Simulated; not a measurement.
# CH₆FNSi: one molecule under many settings

Aim: run CH₆FNSi under a spread of inputs, and see what each costs and gives.

Method: the settings change from run to run; program: unnamed code, Gaussian basis.

## 1. The relaxed structure

The structure was relaxed beforehand with PBE0-D4 in a triple-zeta def2 set.

SMILES `CN[SiH2]F`, 10 atoms, charge 0, spin multiplicity 1.

Atoms are counted from 1 here; the program's logs count them from 0.

Bond lengths: C1–N2 1.448 Å, C1–H5 1.096 Å, C1–H6 1.094 Å, C1–H7 1.093 Å, N2–Si3 1.693 Å, N2–H8 1.007 Å, Si3–F4 1.606 Å, Si3–H9 1.480 Å, Si3–H10 1.481 Å. Angles: N2–C1–H5 112.9°, N2–C1–H6 111.2°, N2–C1–H7 109.4°, H5–C1–H6 108.3°, H5–C1–H7 107.5°, H6–C1–H7 107.3°, C1–N2–Si3 125.5°, C1–N2–H8 113.9°, Si3–N2–H8 118.7°, N2–Si3–F4 114.8°, N2–Si3–H9 108.0°, N2–Si3–H10 108.5°, F4–Si3–H9 106.1°, F4–Si3–H10 105.1°, H9–Si3–H10 114.5°.

## 2. r2SCAN/pcseg-2

This run has density fitting with cc-pVTZ-jkfit.

The input, in.yaml:

```yaml
crystal:
  periodic: [false, false, false]
  atoms:
    - {symbol: C, position_ang: [-0.849827, 0.857168, -0.709079]}
    - {symbol: N, position_ang: [-0.509165, -0.078389, 0.342953]}
    - {symbol: Si, position_ang: [1.025801, -0.740354, 0.610933]}
    - {symbol: F, position_ang: [1.444918, -1.904281, -0.413401]}
    - {symbol: H, position_ang: [-1.310454, 0.373577, -1.577709]}
    - {symbol: H, position_ang: [-1.532025, 1.630345, -0.344249]}
    - {symbol: H, position_ang: [0.055849, 1.360633, -1.055272]}
    - {symbol: H, position_ang: [-1.307265, -0.518381, 0.772483]}
    - {symbol: H, position_ang: [1.028539, -1.356158, 1.956833]}
    - {symbol: H, position_ang: [2.036729, 0.324738, 0.419610]}
basis:
  gaussian: {orbitals: pcseg-2, fitting: {mean_field: cc-pVTZ-jkfit}}
hamiltonian: {xc: {name: r2SCAN}}
```

Run with:

```
$ dft run in.yaml --threads 2 --pin off --events-out ev --progress --plain --max-ram 32768MiB --backend cpu
```

What it wrote:

```text
Functional definition: r2SCAN
  name "r2SCAN"
  cite "Furness, Kaplan, Ning, Perdew & Sun, J. Phys. Chem. Lett. 11, 8208 (2020) doi:10.1021/acs.jpclett.0c02405"
  cite "Furness, Kaplan, Ning, Perdew & Sun, J. Phys. Chem. Lett. 11, 9248 (2020) doi:10.1021/acs.jpclett.0c03077"
  parent r2scan
  parameter k0 = 0.174
  parameter k1 = 0.065
  parameter a1 = 4.9479
  exchange = r2scan_x(k0 = k0, k1 = k1, a1 = a1)
  correlation = r2scan_c
538 factors; integrals over basis functions are off by at most 8.2e-1 eV
mean field evaluation 1: about -13210.4015 eV, gradient 7.4e1 eV
mean field evaluation 2: about -13185.1250 eV, gradient 1.2e2 eV
mean field evaluation 4: about -13220.7657 eV, gradient 9.9e0 eV
mean field evaluation 8: about -13220.9308 eV, gradient 2.0e-1 eV
mean field evaluation 16: about -13220.9308 eV, gradient 1.7e-5 eV
mean field -13220.93083709 eV, -485.8602467944 hartree, gradient 1.7e-5 eV, S^2 0.000000; 0 other end points of the search recorded, 0 dependent functions left out
reference -13220.93085303 eV, -485.8602473801 hartree; 21, 21 occupied and 187, 187 virtual orbitals, 538 factors
Total energy: -13220.93085303 eV, -485.8602473801 hartree
```

Run time: 4.6 s. Hardware: 2 threads of AMD EPYC 7R13, shared host.

## 3. HSE06/aug-pcseg-2

Options: unrestricted orbitals, high accuracy, the search for lower states set to off.

Edit in.yaml of step 2 so:

```diff
@@ -14,3 +14,7 @@
 basis:
-  gaussian: {orbitals: pcseg-2, fitting: {mean_field: cc-pVTZ-jkfit}}
-hamiltonian: {xc: {name: r2SCAN}}
+  gaussian: {orbitals: aug-pcseg-2}
+magnetization: {spin_polarized: true, initial_magnetization: 0}
+hamiltonian: {xc: {name: HSE06}}
+accuracy: high
+scf: {lower_state_search: off}
+output: {forces: true}
```

Run with:

```
$ dft run in.yaml --threads 2 --pin off --events-out ev --progress --plain --max-ram 32768MiB --backend cuda --devices 0, --max-vram 18GiB
```

What it wrote (excerpt; [...] marks lines left out):

```text
Functional definition: HSE06
  name "HSE06"
  cite "Heyd, Scuseria & Ernzerhof, J. Chem. Phys. 118, 8207 (2003) doi:10.1063/1.1564060"
  cite "Krukau, Vydrov, Izmaylov & Scuseria, J. Chem. Phys. 125, 224106 (2006) doi:10.1063/1.2404663"
  cite "Heyd & Scuseria, J. Chem. Phys. 120, 7274 (2004) doi:10.1063/1.1668634"
  cite "Ernzerhof & Perdew, J. Chem. Phys. 109, 3313 (1998) doi:10.1063/1.476928"
  cite "Perdew, Burke & Ernzerhof, Phys. Rev. Lett. 77, 3865 (1996) doi:10.1103/PhysRevLett.77.3865"
  parent pbe
[...]
  # The whole range is PBE's own exchange, as in plane waves. The composition of these papers is wPBEh.
[...]
4998 factors; integrals over basis functions are off by at most 3.7e-9 eV
192 factors; integrals over basis functions are off by at most 1.7e-9 eV
[...]
Atom 1 at    -0.509165    -0.078389     0.342953 Å, force    -0.038039    -0.026912     0.000437 eV/Å
Atom 2 at     1.025801    -0.740354     0.610933 Å, force     0.020596    -0.007318     0.028166 eV/Å
Atom 3 at     1.444918    -1.904281    -0.413401 Å, force    -0.001178     0.002444    -0.002104 eV/Å
Atom 4 at    -1.310454     0.373577    -1.577709 Å, force     0.011341     0.019590     0.025769 eV/Å
Atom 5 at    -1.532025     1.630345    -0.344249 Å, force     0.019434    -0.021999    -0.015777 eV/Å
Atom 6 at     0.055849     1.360633    -1.055272 Å, force    -0.027918    -0.009547     0.006090 eV/Å
Atom 7 at    -1.307265    -0.518381     0.772483 Å, force     0.023882     0.012651    -0.001755 eV/Å
Atom 8 at     1.028539    -1.356158     1.956833 Å, force     0.003793     0.001082    -0.006698 eV/Å
Atom 9 at     2.036729     0.324738     0.419610 Å, force    -0.000781    -0.005441    -0.000846 eV/Å
Dipole moment:    -0.347856     0.259810     0.074501 e Å
Checks for a lower state left out: stability, starts, cluster_reference, orbital_swaps, neighbouring_geometries, increment
```

Wall time 19 s (1 × H100 (card shared with other runs) with 2 threads of AMD EPYC 7R13, shared host); peak host memory 1.4 GiB.

Largest force 0.050 eV/Å, dipole 2.12 D, ⟨S²⟩ 0.000.

## 4. CAM-B3LYP/STO-3G

Set apart from the defaults: D4 dispersion.

Edit in.yaml of step 3 so:

```diff
@@ -14,7 +14,4 @@
 basis:
-  gaussian: {orbitals: aug-pcseg-2}
-magnetization: {spin_polarized: true, initial_magnetization: 0}
-hamiltonian: {xc: {name: HSE06}}
-accuracy: high
-scf: {lower_state_search: off}
+  gaussian: {orbitals: STO-3G}
+hamiltonian: {xc: {name: CAM-B3LYP}, dispersion: d4}
 output: {forces: true}
```

Run with:

```
$ dft run in.yaml --threads 2 --pin off --events-out ev --progress --plain --max-ram 32768MiB --backend cpu
```

What it wrote (excerpt; [...] marks lines left out):

```text
Functional definition: CAM-B3LYP
  name "CAM-B3LYP"
  cite "Yanai, Tew & Handy, Chem. Phys. Lett. 393, 51 (2004) doi:10.1016/j.cplett.2004.06.011"
  cite "Iikura, Tsuneda, Yanai & Hirao, J. Chem. Phys. 115, 3540 (2001) doi:10.1063/1.1383587"
  cite "Becke, Phys. Rev. A 38, 3098 (1988) doi:10.1103/PhysRevA.38.3098"
  cite "Lee, Yang & Parr, Phys. Rev. B 37, 785 (1988) doi:10.1103/PhysRevB.37.785"
  cite "Vosko, Wilk & Nusair, Can. J. Phys. 58, 1200 (1980) doi:10.1139/p80-159"
[...]
  # Exact exchange under (alpha + beta erf(omega r))/r, Becke's under what is left of 1/r.
[...]
389 factors; integrals over basis functions are off by at most 3.3e-5 eV
165 factors; integrals over basis functions are off by at most 1.9e-6 eV
[...]
mean field -13053.16223868 eV, -479.6948645202 hartree, gradient 5.2e-5 eV, S^2 0.000000; 0 other end points of the search recorded, 0 dependent functions left out
[...]
Atom 0 at    -0.849827     0.857168    -0.709079 Å, force     0.010697     0.233157    -0.191962 eV/Å
Atom 1 at    -0.509165    -0.078389     0.342953 Å, force     0.739005     0.035063     0.211210 eV/Å
Atom 2 at     1.025801    -0.740354     0.610933 Å, force     1.316497     0.536321     1.213279 eV/Å
Atom 3 at     1.444918    -1.904281    -0.413401 Å, force     0.077907    -0.777621    -0.757750 eV/Å
Atom 4 at    -1.310454     0.373577    -1.577709 Å, force    -0.271034    -0.092290    -0.451467 eV/Å
Atom 5 at    -1.532025     1.630345    -0.344249 Å, force    -0.348645     0.313279     0.035446 eV/Å
Atom 6 at     0.055849     1.360633    -1.055272 Å, force     0.295587     0.173316    -0.134908 eV/Å
Atom 7 at    -1.307265    -0.518381     0.772483 Å, force    -1.152195    -0.458883     0.459214 eV/Å
Atom 8 at     1.028539    -1.356158     1.956833 Å, force    -0.028073     0.545043    -0.680068 eV/Å
Atom 9 at     2.036729     0.324738     0.419610 Å, force    -0.639746    -0.507383     0.297006 eV/Å
Dipole moment:    -0.147313     0.063595     0.058676 e Å
```

Run time: 0.86 s. Hardware: 2 threads of AMD EPYC 7R13, shared host.

Largest force 1.869 eV/Å, dipole 0.82 D.

## 5. wB97X-V/6-31G*

Options: multiplicity 3, atoms shaken by 0.03 Å, the search for lower states set to light.

The input, in.yaml:

```yaml
crystal:
  periodic: [false, false, false]
  atoms:
    - {symbol: C, position_ang: [-0.837931, 0.808027, -0.728146]}
    - {symbol: N, position_ang: [-0.495555, -0.067168, 0.343723]}
    - {symbol: Si, position_ang: [0.994232, -0.750410, 0.574076]}
    - {symbol: F, position_ang: [1.462535, -1.874217, -0.398609]}
    - {symbol: H, position_ang: [-1.306885, 0.346549, -1.586192]}
    - {symbol: H, position_ang: [-1.511872, 1.642860, -0.350733]}
    - {symbol: H, position_ang: [0.076119, 1.400941, -1.032553]}
    - {symbol: H, position_ang: [-1.330811, -0.477552, 0.769098]}
    - {symbol: H, position_ang: [0.985920, -1.373323, 1.939070]}
    - {symbol: H, position_ang: [2.023517, 0.305431, 0.387828]}
basis:
  gaussian: {orbitals: "6-31G*"}
magnetization: {spin_polarized: true, initial_magnetization: 2}
hamiltonian: {xc: {name: wB97X-V}}
scf: {lower_state_search: light}
```

Launched as before.

What it wrote (excerpt; [...] marks lines left out):

```text
Functional definition: wB97X-V
  name "wB97X-V"
  cite "Mardirossian & Head-Gordon, Phys. Chem. Chem. Phys. 16, 9904 (2014) doi:10.1039/C3CP54374A"
  cite "Becke, J. Chem. Phys. 107, 8554 (1997) doi:10.1063/1.475007"
  cite "Vydrov & Van Voorhis, J. Chem. Phys. 133, 244103 (2010) doi:10.1063/1.3521275"
[...]
      + integral(e_c_pw_opposite_spin*poly(b97_u_opposite, cos0, cos1)) + vv10(b, c)
765 factors; integrals over basis functions are off by at most 8.6e-4 eV
215 factors; integrals over basis functions are off by at most 4.5e-6 eV
[...]
mean field -13210.28370523 eV, -485.4689719152 hartree, gradient 3.0e-5 eV, S^2 2.004156; 2 other end points of the search recorded, 0 dependent functions left out
reference -13210.28370533 eV, -485.4689719190 hartree; 22, 20 occupied and 54, 56 virtual orbitals, 765 factors
Total energy: -13210.28370533 eV, -485.4689719190 hartree
```

It took 30 s on 2 threads of AMD EPYC 7R13, shared host.

⟨S²⟩ 2.004.

## 6. RPBE/def2-TZVPP

Set apart from the defaults: charge +1, multiplicity 2, D3(BJ) with three-body dispersion.

The input, in.yaml:

```yaml
crystal:
  periodic: [false, false, false]
  atoms:
    - {symbol: C, position_ang: [-0.849827, 0.857168, -0.709079]}
    - {symbol: N, position_ang: [-0.509165, -0.078389, 0.342953]}
    - {symbol: Si, position_ang: [1.025801, -0.740354, 0.610933]}
    - {symbol: F, position_ang: [1.444918, -1.904281, -0.413401]}
    - {symbol: H, position_ang: [-1.310454, 0.373577, -1.577709]}
    - {symbol: H, position_ang: [-1.532025, 1.630345, -0.344249]}
    - {symbol: H, position_ang: [0.055849, 1.360633, -1.055272]}
    - {symbol: H, position_ang: [-1.307265, -0.518381, 0.772483]}
    - {symbol: H, position_ang: [1.028539, -1.356158, 1.956833]}
    - {symbol: H, position_ang: [2.036729, 0.324738, 0.419610]}
basis:
  gaussian: {orbitals: def2-TZVPP}
total_charge: 1
magnetization: {spin_polarized: true, initial_magnetization: 1}
hamiltonian: {xc: {name: RPBE}, dispersion: d3bjatm}
output: {forces: true}
```

Launched as before.

What it wrote (excerpt; [...] marks lines left out):

```text
Functional definition: RPBE
  name "RPBE"
  cite "Hammer, Hansen & Nørskov, Phys. Rev. B 59, 7413 (1999) doi:10.1103/PhysRevB.59.7413"
  cite "Perdew, Burke & Ernzerhof, Phys. Rev. Lett. 77, 3865 (1996) doi:10.1103/PhysRevLett.77.3865"
[...]
1133 factors; their error is unknown
[...]
mean field -13213.57289887 eV, -485.5898475521 hartree, gradient 2.2e-5 eV, S^2 0.753061; 4 other end points of the search recorded, 0 dependent functions left out
[...]
reference -13213.57293878 eV, -485.5898490187 hartree; 21, 20 occupied and 198, 199 virtual orbitals, 1133 factors
Total energy: -13214.51437314 eV, -485.6244460932 hartree
Atom 0 at    -0.849827     0.857168    -0.709079 Å, force     1.297409     0.386073     0.756343 eV/Å
Atom 1 at    -0.509165    -0.078389     0.342953 Å, force    -2.760301     1.354952    -2.224700 eV/Å
Atom 2 at     1.025801    -0.740354     0.610933 Å, force     4.537888    -1.628565     1.350641 eV/Å
Atom 3 at     1.444918    -1.904281    -0.413401 Å, force    -0.691256     0.133439    -0.365210 eV/Å
Atom 4 at    -1.310454     0.373577    -1.577709 Å, force    -0.503975    -0.472062    -0.202412 eV/Å
Atom 5 at    -1.532025     1.630345    -0.344249 Å, force    -0.618912     0.014482     0.168381 eV/Å
Atom 6 at     0.055849     1.360633    -1.055272 Å, force     0.224493    -0.088480    -0.083097 eV/Å
Atom 7 at    -1.307265    -0.518381     0.772483 Å, force    -0.839008    -0.186855     0.607017 eV/Å
Atom 8 at     1.028539    -1.356158     1.956833 Å, force    -0.344759     0.132972     0.028986 eV/Å
Atom 9 at     2.036729     0.324738     0.419610 Å, force    -0.301580     0.354046    -0.035950 eV/Å
Dipole moment:    -0.934645     0.717198     0.057946 e Å
```

Wall time 14 s (2 threads of AMD EPYC 7R13, shared host).

Largest force 5.007 eV/Å, ⟨S²⟩ 0.753.

(Continued in part 2 of 2.)
